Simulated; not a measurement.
A first try at a dry run that shows the plan of RbInF3, space group Fm-3m, using the program through its Python package.

`plan.py`
```python
import dft as az


def main() -> None:
    xtal = (
        az.Lattice.fcc(9.247077)
        .space_group(225)
        .atom("Rb", (0.25, 0.25, 0.75))
        .atom("In", (0.5, 0.0, 0.0))
        .atom("In", (0.0, 0.0, 0.0))
        .atom("F", (0.225393, 0.0, 0.0))
        .primitive()
    )

    calc = (
        xtal.calculation()
        .kpoints(4, 4, 4, spacing=0.3)
        .pseudopotentials("paw")
        .occupations(az.OccupationsMethod.FIXED)
        .functional("pbesol")
        .basis(31 * az.Ry)
    )
    session = calc.session()
    print("features:", ", ".join(session.active_features))
    print("SCF threshold (eV):", session.dr2_threshold)
    planned = session.plan(dry_run=True)
    told = planned.describe()
    for name in ("ecut_ev", "ecutrho_ev", "n_bands", "nominal_top_band", "n_pw_range", "fft_dense", "fft_smooth", "n_sym_ops", "cell_volume_ang3"):
        print(f"{name:18s} {told[name]}")
    print("irreducible k-points and weights")
    for k, weight in zip(told.kpoints_frac, told.kweights):
        print(f"  {k[0]:8.4f} {k[1]:8.4f} {k[2]:8.4f}  {weight:.5f}")


if __name__ == "__main__":
    main()
```

```console
$ python plan.py
Traceback (most recent call last):
  File "plan.py", line 36, in <module>
    main()
    ~~~~^^
  File "plan.py", line 17, in main
    .kpoints(4, 4, 4, spacing=0.3)
     ~~~~~~~^^^^^^^^^^^^^^^^^^^^^^
  ...
dft.errors.InputError: .kpoints(mesh=…, spacing=…): a call gives one of these, and each replaces what the others stated  [kpoints.mp_grid]
```
(Library frames cut from the traceback.)

Why does it end like this?

The fault: mesh divisions and a spacing exclude each other. The change:

```diff
--- before
+++ after
@@ -16,3 +16,3 @@
         xtal.calculation()
-        .kpoints(4, 4, 4, spacing=0.3)
+        .kpoints(3, 3, 3)
         .pseudopotentials("paw")
```

The mended script runs so:

```console
$ python plan.py
features: AnyPaw, Paw, PbeFamilyXc, GeneratedGeometry, StepOccupations
SCF threshold (eV): 1e-07
ecut_ev            421.77648681281397
ecutrho_ev         1687.1059472512559
n_bands            53
nominal_top_band   43
n_pw_range         [3839, 3924]
fft_dense          [45, 45, 45]
fft_smooth         [45, 45, 45]
n_sym_ops          48
cell_volume_ang3   197.67576612663902
irreducible k-points and weights
    0.0000   0.0000   0.0000  0.03704
    0.0000   0.0000   0.3333  0.29630
    0.0000   0.3333   0.3333  0.22222
    0.0000   0.3333  -0.3333  0.44444
```

The structure comes from a database and needn't be a stable phase.
